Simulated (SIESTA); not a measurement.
InAg under changes of volume

One of the cells (20.797 Å³/atom); the others are scaled copies at fixed shape and fractional positions:

```
In Ag
1.0
     3.46479    0.00000    0.00000
     0.00000    3.46479    0.00000
     0.00000    0.00000    3.46479
In Ag
1 1
Cartesian
  1.7324 1.7324 1.7324
  0.0000 0.0000 0.0000
```

The cell comes from a database or a generator and needn't be the stable form of this composition.

```yaml
Program: SIESTA 5.4.2
Functional: LDA
Potentials_or_basis: PseudoDojo 0.4 standard (LDA files)
Basis: DZP (energy shift 0.003 Ry; two zetas on semicore shells)
Grid_cutoff: 800 Ry
Energy_shift: 0.003 Ry
k_mesh: 8 × 8 × 8
Occupations: fermi-dirac, width 0.05 eV
Spin: no spin polarisation
```

```tsv
volume (Å³/atom)	energy over the lowest point (meV/atom)	pressure (GPa)
19.549	0.00	-1.3
19.965	5.28	-2.7
20.381	14.11	-3.9
20.797	25.91	-5.0
21.213	?	?
21.629	56.86	-6.8
22.045	75.40	-7.5
```

Task: What does the run at 21.213 Å³/atom give?

Result: Energy over the lowest point 40.29 meV/atom; pressure -5.9 GPa.

Worked out: A Birch-Murnaghan fit of order 3 (a polynomial in V^(-2/3)) to the other rows has its minimum at 19.22 Å³/atom, just outside them, with B0 = V·E''(V) = 80 GPa and B' = 5.7. It gives 40.28 meV/atom at 21.213 Å³/atom, against the run's 40.29, and -dE/dV = -6.0 GPa, against -5.9.

Energies are extrapolated to zero smearing.

Caveats: short orbitals over semicore shells can move pressures by several GPa; the basis of atomic orbitals isn't converged, which shifts pressures, moduli and gaps.

Run times: 7 timed runs behind this (LDA single point; inputs of 2 atoms) needed 74 to 88 s of wall time each (median 81 s), on one thread of Arm Neoverse V2. Launch command of the longest: `siesta InAg.fdf > InAg.out 2>&1`. The hosts were shared, so the times are rough.
